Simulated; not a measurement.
**TePH₃: a spread of methods and bases**

How do the results and run time of TePH₃ respond when the settings are drawn wide?

Method: the settings change from run to run; program: unnamed code, Gaussian basis.

1 further run of the same task is left out (for a known fault of the program).

## (1) The relaxed structure

The geometry comes from an earlier relaxation with PBE0-D4 in a triple-zeta def2 set; it is a stationary point. Te takes a core potential in def2 sets; no spin-orbit term is included.

SMILES `P[TeH]`, 5 atoms, charge 0, spin multiplicity 1.

Atoms are counted from 1 here; the program's logs count them from 0.

Bond lengths: P1–Te2 2.468 Å, P1–H3 1.419 Å, P1–H4 1.419 Å, Te2–H5 1.658 Å. Angles: Te2–P1–H3 96.1°, Te2–P1–H4 96.1°, H3–P1–H4 93.1°, P1–Te2–H5 91.5°.

## (2) rPW86-PBE/def2-mTZVPP

This run has a grid of angular degree 23, relativity set to none, high accuracy.

in.yaml

```yaml
crystal:
  periodic: [false, false, false]
  atoms:
    - {symbol: P, position_ang: [-0.831521, -0.426803, 0.018667]}
    - {symbol: Te, position_ang: [1.317429, 0.785208, -0.050301]}
    - {symbol: H, position_ang: [-0.469869, -1.313115, 1.066555]}
    - {symbol: H, position_ang: [-0.506546, -1.368039, -0.992733]}
    - {symbol: H, position_ang: [0.540408, 2.249049, -0.083489]}
basis:
  gaussian: {orbitals: def2-mTZVPP, final_grid: {core_spheres: 8, valence_spheres: 7, degree: 23}}
hamiltonian: {xc: {name: rPW86-PBE}, pseudopotentials: {relativity: none}}
accuracy: high
```

Started as:

```sh
> dft run in.yaml --threads 2 --pin off --events-out ev --progress --plain --max-ram 4352MiB
```

What it wrote:

```text
Functional definition: rPW86-PBE
  name "rPW86-PBE"
  cite "Murray, Lee & Langreth, J. Chem. Theory Comput. 5, 2754 (2009) doi:10.1021/ct900365q"
  cite "Perdew, Burke & Ernzerhof, Phys. Rev. Lett. 77, 3865 (1996) doi:10.1103/PhysRevLett.77.3865"
  parent pbe
  exchange = rpw86_x
  correlation = pbe_c
1628 factors; integrals over basis functions are off by at most 3.2e-9 eV
mean field evaluation 1: about -16646.0652 eV, gradient 1.4e1 eV
mean field evaluation 2: about -16645.4128 eV, gradient 2.0e1 eV
mean field evaluation 4: about -16646.8367 eV, gradient 1.3e0 eV
mean field evaluation 8: about -16646.8390 eV, gradient 2.6e-2 eV
mean field evaluation 16: about -16646.8390 eV, gradient 1.9e-6 eV
mean field -16646.83901759 eV, -611.7600502637 hartree, gradient 7.7e-8 eV, S^2 0.000000; 0 other end points of the search recorded, 0 dependent functions left out
reference -16646.83902797 eV, -611.7600506452 hartree; 21, 21 occupied and 57, 57 virtual orbitals, 1628 factors
Total energy: -16646.83902797 eV, -611.7600506452 hartree
```

It took 1.4 s on 2 threads of Arm Neoverse V1, shared host.

## (3) LC-wPBE/def2-TZVPD

Options: finite nuclei.

in.yaml, as its differences from that of step 2:

```diff
@@ -9,4 +9,4 @@
 basis:
-  gaussian: {orbitals: def2-mTZVPP, final_grid: {core_spheres: 8, valence_spheres: 7, degree: 23}}
-hamiltonian: {xc: {name: rPW86-PBE}, pseudopotentials: {relativity: none}}
-accuracy: high
+  gaussian: {orbitals: def2-TZVPD, nuclear_model: gaussian}
+hamiltonian: {xc: {name: LC-wPBE}}
+output: {forces: true}
```

Launched as before.

What it wrote:

```text
Functional definition: LC-wPBE
  name "LC-wPBE"
  cite "Vydrov & Scuseria, J. Chem. Phys. 125, 234109 (2006) doi:10.1063/1.2409292"
  cite "Heyd & Scuseria, J. Chem. Phys. 120, 7274 (2004) doi:10.1063/1.1668634"
  cite "Ernzerhof & Perdew, J. Chem. Phys. 109, 3313 (1998) doi:10.1063/1.476928"
  cite "Perdew, Burke & Ernzerhof, Phys. Rev. Lett. 77, 3865 (1996) doi:10.1103/PhysRevLett.77.3865"
  parent pbe
  parameter omega = 0.4/bohr
  exchange = pbe_x_sr(omega) + exact_x_lr(omega)
  correlation = pbe_c
877 factors; their error is unknown
366 factors; integrals over basis functions are off by at most 4.0e-5 eV
mean field evaluation 1: about -16629.1014 eV, gradient 8.5e0 eV
mean field evaluation 2: about -16629.4296 eV, gradient 3.6e0 eV
mean field evaluation 4: about -16629.4703 eV, gradient 3.7e-1 eV
mean field evaluation 8: about -16629.4709 eV, gradient 4.9e-2 eV
mean field evaluation 16: about -16629.4530 eV, gradient 1.0e-4 eV
mean field -16629.45299336 eV, -611.1211256580 hartree, gradient 3.0e-5 eV, S^2 0.000000; 0 other end points of the search recorded, 0 dependent functions left out
the calculation of the forces begins
reference -16629.45299337 eV, -611.1211256582 hartree; 21, 21 occupied and 108, 108 virtual orbitals, 877 factors
Total energy: -16629.45299337 eV, -611.1211256582 hartree
Atom 0 at    -0.831521    -0.426803     0.018667 Å, force     0.420927    -0.085210    -0.005152 eV/Å
Atom 1 at     1.317429     0.785208    -0.050301 Å, force    -0.445726     0.045791     0.004541 eV/Å
Atom 2 at    -0.469869    -1.313115     1.066555 Å, force    -0.055293     0.116227    -0.101079 eV/Å
Atom 3 at    -0.506546    -1.368039    -0.992733 Å, force    -0.051097     0.121442     0.097077 eV/Å
Atom 4 at     0.540408     2.249049    -0.083489 Å, force     0.131189    -0.198250     0.004612 eV/Å
Dipole moment:     0.013927    -0.112085     0.002478 e Å
```

Wall time 2.3 s (2 threads of Arm Neoverse V1, shared host).

Largest force 0.448 eV/Å, dipole 0.54 D.

## (4) r2SCAN/x2c-TZVPPall

Options: D3(BJ) dispersion.

in.yaml, as its differences from that of step 3:

```diff
@@ -9,4 +9,4 @@
 basis:
-  gaussian: {orbitals: def2-TZVPD, nuclear_model: gaussian}
-hamiltonian: {xc: {name: LC-wPBE}}
+  gaussian: {orbitals: x2c-TZVPPall}
+hamiltonian: {xc: {name: r2SCAN}, dispersion: d3bj}
 output: {forces: true}
```

The command is unchanged.

What it wrote:

```text
Warning: the engine holds no damping parameters fitted to this dispersion correction and functional, so the run takes those fitted to r2scan beside the three-body term, which d3bj leaves out (hamiltonian.dispersion, under Limitations)
Functional definition: r2SCAN
  name "r2SCAN"
  cite "Furness, Kaplan, Ning, Perdew & Sun, J. Phys. Chem. Lett. 11, 8208 (2020) doi:10.1021/acs.jpclett.0c02405"
  cite "Furness, Kaplan, Ning, Perdew & Sun, J. Phys. Chem. Lett. 11, 9248 (2020) doi:10.1021/acs.jpclett.0c03077"
  parent r2scan
  parameter k0 = 0.174
  parameter k1 = 0.065
  parameter a1 = 4.9479
  exchange = r2scan_x(k0 = k0, k1 = k1, a1 = a1)
  correlation = r2scan_c
972 factors; their error is unknown
mean field evaluation 1: about -194231.0983 eV, gradient 1.5e1 eV
mean field evaluation 2: about -194230.6434 eV, gradient 2.0e1 eV
mean field evaluation 4: about -194231.8190 eV, gradient 9.5e-1 eV
mean field evaluation 8: about -194231.7932 eV, gradient 2.0e-1 eV
mean field evaluation 16: about -194231.7932 eV, gradient 2.8e-5 eV
mean field -194231.79322532 eV, -7137.8867459923 hartree, gradient 8.3e-6 eV, S^2 0.000000; 0 other end points of the search recorded, 0 dependent functions left out
the calculation of the forces begins
reference -194231.79323406 eV, -7137.8867463139 hartree; 35, 35 occupied and 109, 109 virtual orbitals, 972 factors
Total energy: -194231.82125972 eV, -7137.8877762378 hartree
Relativity: scalar
Atom 0 at    -0.831521    -0.426803     0.018667 Å, force    -0.130063    -0.025668     0.002672 eV/Å
Atom 1 at     1.317429     0.785208    -0.050301 Å, force     0.151929     0.018001    -0.003332 eV/Å
Atom 2 at    -0.469869    -1.313115     1.066555 Å, force     0.003531    -0.023472    -0.013360 eV/Å
Atom 3 at    -0.506546    -1.368039    -0.992733 Å, force     0.004337    -0.023354     0.014681 eV/Å
Atom 4 at     0.540408     2.249049    -0.083489 Å, force    -0.029733     0.054493    -0.000661 eV/Å
Dipole moment:     0.002783    -0.102155     0.002425 e Å
```

It took 4 s on 2 threads of Arm Neoverse V1, shared host.

Largest force 0.153 eV/Å, dipole 0.49 D.

## (5) HSE06/ANO-RCC-VTZP

Options: atoms shaken by 0.03 Å, the search for lower states set to light.

in.yaml

```yaml
crystal:
  periodic: [false, false, false]
  atoms:
    - {symbol: P, position_ang: [-0.830454, -0.457805, 0.035707]}
    - {symbol: Te, position_ang: [1.290089, 0.802309, -0.094279]}
    - {symbol: H, position_ang: [-0.468105, -1.299744, 1.072513]}
    - {symbol: H, position_ang: [-0.496035, -1.325021, -0.997774]}
    - {symbol: H, position_ang: [0.575037, 2.258693, -0.057880]}
basis:
  gaussian: {orbitals: ANO-RCC-VTZP}
hamiltonian: {xc: {name: HSE06}}
scf: {lower_state_search: light}
output: {forces: true}
```

Same command.

What it wrote:

```text
Functional definition: HSE06
  name "HSE06"
  cite "Heyd, Scuseria & Ernzerhof, J. Chem. Phys. 118, 8207 (2003) doi:10.1063/1.1564060"
  cite "Krukau, Vydrov, Izmaylov & Scuseria, J. Chem. Phys. 125, 224106 (2006) doi:10.1063/1.2404663"
  cite "Heyd & Scuseria, J. Chem. Phys. 120, 7274 (2004) doi:10.1063/1.1668634"
  cite "Ernzerhof & Perdew, J. Chem. Phys. 109, 3313 (1998) doi:10.1063/1.476928"
  cite "Perdew, Burke & Ernzerhof, Phys. Rev. Lett. 77, 3865 (1996) doi:10.1103/PhysRevLett.77.3865"
  parent pbe
  parameter a = 0.25
  parameter omega = 0.11/bohr
  # The whole range is PBE's own exchange, as in plane waves. The composition of these papers is wPBEh.
  exchange = pbe_x - a*pbe_x_sr(omega) + a*exact_x_sr(omega)
  correlation = pbe_c
1003 factors; integrals over basis functions are off by at most 9.4e-4 eV
78 factors; integrals over basis functions are off by at most 3.6e-6 eV
mean field evaluation 1: about -194214.6851 eV, gradient 1.5e1 eV
mean field evaluation 2: about -194214.5043 eV, gradient 1.8e1 eV
mean field evaluation 4: about -194215.4409 eV, gradient 8.7e-1 eV
mean field evaluation 8: about -194215.4652 eV, gradient 4.1e-2 eV
mean field evaluation 16: about -194215.4652 eV, gradient 4.2e-5 eV
mean field -194215.46519876 eV, -7137.2867020841 hartree, gradient 4.2e-5 eV, S^2 0.000000; 0 other end points of the search recorded, 0 dependent functions left out
the calculation of the forces begins
reference -194215.46525095 eV, -7137.2867040017 hartree; 35, 35 occupied and 109, 109 virtual orbitals, 1003 factors
Total energy: -194215.46525095 eV, -7137.2867040017 hartree
Relativity: scalar
Atom 0 at    -0.830454    -0.457805     0.035707 Å, force    -0.481142     1.185178    -0.197469 eV/Å
Atom 1 at     1.290089     0.802309    -0.094279 Å, force     0.407242    -0.605589     0.024747 eV/Å
Atom 2 at    -0.468105    -1.299744     1.072513 Å, force     0.312492    -0.568784     0.475432 eV/Å
Atom 3 at    -0.496035    -1.325021    -0.997774 Å, force     0.147995    -0.538736    -0.331438 eV/Å
Atom 4 at     0.575037     2.258693    -0.057880 Å, force    -0.386588     0.527931     0.028728 eV/Å
Dipole moment:    -0.011884    -0.120529     0.007306 e Å
```

Run time: 14 s. Hardware: 2 threads of Arm Neoverse V1, shared host; peak memory 0.36 GiB.

Largest force 1.294 eV/Å, dipole 0.58 D.

## (6) LC-wPBE/STO-3G

This run has multiplicity 3, atoms shaken by 0.03 Å, finite nuclei.

in.yaml

```yaml
crystal:
  periodic: [false, false, false]
  atoms:
    - {symbol: P, position_ang: [-0.852672, -0.406977, -0.014268]}
    - {symbol: Te, position_ang: [1.298827, 0.787414, -0.011893]}
    - {symbol: H, position_ang: [-0.512372, -1.323844, 1.104230]}
    - {symbol: H, position_ang: [-0.529155, -1.339833, -0.961078]}
    - {symbol: H, position_ang: [0.481665, 2.226596, -0.078821]}
basis:
  gaussian: {orbitals: STO-3G, nuclear_model: gaussian}
magnetization: {spin_polarized: true, initial_magnetization: 2}
hamiltonian: {xc: {name: LC-wPBE}}
```

The command is unchanged.

What it wrote:

```text
Functional definition: LC-wPBE
  name "LC-wPBE"
  cite "Vydrov & Scuseria, J. Chem. Phys. 125, 234109 (2006) doi:10.1063/1.2409292"
  cite "Heyd & Scuseria, J. Chem. Phys. 120, 7274 (2004) doi:10.1063/1.1668634"
  cite "Ernzerhof & Perdew, J. Chem. Phys. 109, 3313 (1998) doi:10.1063/1.476928"
  cite "Perdew, Burke & Ernzerhof, Phys. Rev. Lett. 77, 3865 (1996) doi:10.1103/PhysRevLett.77.3865"
  parent pbe
  parameter omega = 0.4/bohr
  exchange = pbe_x_sr(omega) + exact_x_lr(omega)
  correlation = pbe_c
422 factors; integrals over basis functions are off by at most 2.7e-5 eV
134 factors; integrals over basis functions are off by at most 3.7e-6 eV
mean field evaluation 1: about -187416.5436 eV, gradient 1.1e1 eV
mean field evaluation 2: about -187418.3096 eV, gradient 5.2e0 eV
mean field evaluation 4: about -187418.6862 eV, gradient 8.4e-1 eV
mean field evaluation 8: about -187418.7194 eV, gradient 4.9e-2 eV
mean field evaluation 16: about -187419.0530 eV, gradient 1.3e-2 eV
mean field -187419.05427707 eV, -6887.5232074846 hartree, gradient 1.1e-5 eV, S^2 2.009136; 2 other end points of the search recorded, 0 dependent functions left out
reference -187419.05427707 eV, -6887.5232074847 hartree; 36, 34 occupied and 3, 5 virtual orbitals, 422 factors
Total energy: -187419.05427707 eV, -6887.5232074847 hartree
```

It took 1.8 s on 2 threads of Arm Neoverse V1, shared host.

⟨S²⟩ 2.009.

## (7) SPW92/def2-mTZVP

Options: unrestricted orbitals.

in.yaml

```yaml
crystal:
  periodic: [false, false, false]
  atoms:
    - {symbol: P, position_ang: [-0.831521, -0.426803, 0.018667]}
    - {symbol: Te, position_ang: [1.317429, 0.785208, -0.050301]}
    - {symbol: H, position_ang: [-0.469869, -1.313115, 1.066555]}
    - {symbol: H, position_ang: [-0.506546, -1.368039, -0.992733]}
    - {symbol: H, position_ang: [0.540408, 2.249049, -0.083489]}
basis:
  gaussian: {orbitals: def2-mTZVP}
magnetization: {spin_polarized: true, initial_magnetization: 0}
hamiltonian: {xc: {name: SPW92}}
output: {forces: true}
```

Same command.

What it wrote:

```text
Functional definition: SPW92
  name "SPW92"
  cite "Dirac, Proc. Camb. Phil. Soc. 26, 376 (1930) doi:10.1017/S0305004100016108"
  cite "Slater, Phys. Rev. 81, 385 (1951) doi:10.1103/PhysRev.81.385"
  cite "Perdew & Wang, Phys. Rev. B 45, 13244 (1992) doi:10.1103/PhysRevB.45.13244"
  exchange = slater_x
  correlation = pw_c
713 factors; their error is unknown
mean field evaluation 1: about -16584.3440 eV, gradient 1.1e1 eV
mean field evaluation 2: about -16583.4937 eV, gradient 1.6e1 eV
mean field evaluation 4: about -16585.2679 eV, gradient 9.8e-1 eV
mean field evaluation 8: about -16585.1381 eV, gradient 3.7e-1 eV
mean field evaluation 16: about -16585.1383 eV, gradient 6.7e-5 eV
mean field -16585.13826766 eV, -609.4925895259 hartree, gradient 6.7e-5 eV, S^2 0.000000; 0 other end points of the search recorded, 0 dependent functions left out
the calculation of the forces begins
reference -16585.13830141 eV, -609.4925907664 hartree; 21, 21 occupied and 46, 46 virtual orbitals, 713 factors
Total energy: -16585.13830141 eV, -609.4925907664 hartree
Atom 0 at    -0.831521    -0.426803     0.018667 Å, force    -0.301058     0.434981    -0.006776 eV/Å
Atom 1 at     1.317429     0.785208    -0.050301 Å, force     0.311130    -0.264198     0.002848 eV/Å
Atom 2 at    -0.469869    -1.313115     1.066555 Å, force     0.098097    -0.225470     0.246244 eV/Å
Atom 3 at    -0.506546    -1.368039    -0.992733 Å, force     0.089794    -0.238954    -0.236885 eV/Å
Atom 4 at     0.540408     2.249049    -0.083489 Å, force    -0.197963     0.293641    -0.005431 eV/Å
Dipole moment:     0.021997    -0.153056     0.003403 e Å
```

It took 0.7 s on 2 threads of Arm Neoverse V1, shared host.

Largest force 0.529 eV/Å, dipole 0.74 D, ⟨S²⟩ 0.000.

## (8) wPBEh/def2-TZVP

Set apart from the defaults: charge -1, multiplicity 2, the search for lower states set to light.

in.yaml, as its differences from that of step 7:

```diff
@@ -9,5 +9,6 @@
 basis:
-  gaussian: {orbitals: def2-mTZVP}
-magnetization: {spin_polarized: true, initial_magnetization: 0}
-hamiltonian: {xc: {name: SPW92}}
-output: {forces: true}
+  gaussian: {orbitals: def2-TZVP}
+total_charge: -1
+magnetization: {spin_polarized: true, initial_magnetization: 1}
+hamiltonian: {xc: {name: wPBEh}}
+scf: {lower_state_search: light}
```

Launched as before.

What it wrote:

```text
Functional definition: wPBEh
  name "wPBEh"
  cite "Heyd, Scuseria & Ernzerhof, J. Chem. Phys. 118, 8207 (2003) doi:10.1063/1.1564060"
  cite "Krukau, Vydrov, Izmaylov & Scuseria, J. Chem. Phys. 125, 224106 (2006) doi:10.1063/1.2404663"
  cite "Heyd & Scuseria, J. Chem. Phys. 120, 7274 (2004) doi:10.1063/1.1668634"
  cite "Ernzerhof & Perdew, J. Chem. Phys. 109, 3313 (1998) doi:10.1063/1.476928"
  cite "Perdew, Burke & Ernzerhof, Phys. Rev. Lett. 77, 3865 (1996) doi:10.1103/PhysRevLett.77.3865"
  parent pbe
  parameter a = 0.25
  parameter omega = 0.11/bohr
  exchange = wpbe_x - a*pbe_x_sr(omega) + a*exact_x_sr(omega)
  correlation = pbe_c
852 factors; their error is unknown
57 factors; integrals over basis functions are off by at most 7.2e-7 eV
mean field evaluation 1: about -16627.3819 eV, gradient 1.1e1 eV
mean field evaluation 2: about -16627.2059 eV, gradient 1.3e1 eV
mean field evaluation 4: about -16627.8877 eV, gradient 5.3e-1 eV
mean field evaluation 8: about -16628.0471 eV, gradient 3.7e-1 eV
mean field evaluation 16: about -16628.0474 eV, gradient 3.0e-4 eV
mean field -16628.04739965 eV, -611.0694710417 hartree, gradient 2.4e-5 eV, S^2 0.755085; 3 other end points of the search recorded, 0 dependent functions left out
reference -16628.04743308 eV, -611.0694722703 hartree; 22, 21 occupied and 83, 84 virtual orbitals, 852 factors
Total energy: -16628.04743308 eV, -611.0694722703 hartree
```

Wall time 3.4 s (2 threads of Arm Neoverse V1, shared host).

⟨S²⟩ 0.755.

## (9) The runs in one table

| level | charge | multiplicity | geometry | functions | energy (eV) | time |
| --- | --- | --- | --- | --- | --- | --- |
| rPW86-PBE/def2-mTZVPP | 0 | 1 | relaxed | 78 | -16646.839 | 1.4 s |
| LC-wPBE/def2-TZVPD | 0 | 1 | relaxed | 129 | -16629.453 | 2.3 s |
| r2SCAN/x2c-TZVPPall | 0 | 1 | relaxed | 144 | -194231.821 | 4 s |
| HSE06/ANO-RCC-VTZP | 0 | 1 | shaken | 144 | -194215.465 | 14 s |
| LC-wPBE/STO-3G | 0 | 3 | shaken | 39 | -187419.054 | 1.8 s |
| SPW92/def2-mTZVP | 0 | 1 | relaxed | 67 | -16585.138 | 0.7 s |
| wPBEh/def2-TZVP | -1 | 2 | relaxed | 105 | -16628.047 | 3.4 s |

## (10) Summary of results

```
                                         quantity                     value
                                             runs                         7
                                         quickest   SPW92/def2-mTZVP, 0.7 s
                                          slowest  HSE06/ANO-RCC-VTZP, 14 s
spread of total energies, same state and geometry               177646.7 eV
                  dipole, same state and geometry            0.49 to 0.74 D
```

Run time spans a factor of 20, from SPW92/def2-mTZVP to HSE06/ANO-RCC-VTZP. The jobs differ in tasks and options as well as level. The totals spread over 177647 eV; they can't be compared across methods or bases. Some of these runs are scalar-relativistic and others not, which shifts the totals of all-electron atoms past neon by eV; core potentials, where a basis has them, take the core out of the total altogether. At the PBE0-D4/def2-TZVP geometry and in the same state, runs without warnings or point charges leave forces up to 0.53 eV/Å (SPW92/def2-mTZVP), against 1.3 eV/Å where the atoms were moved. At that geometry and state the dipole changes by 51 % between the lowest and highest value.
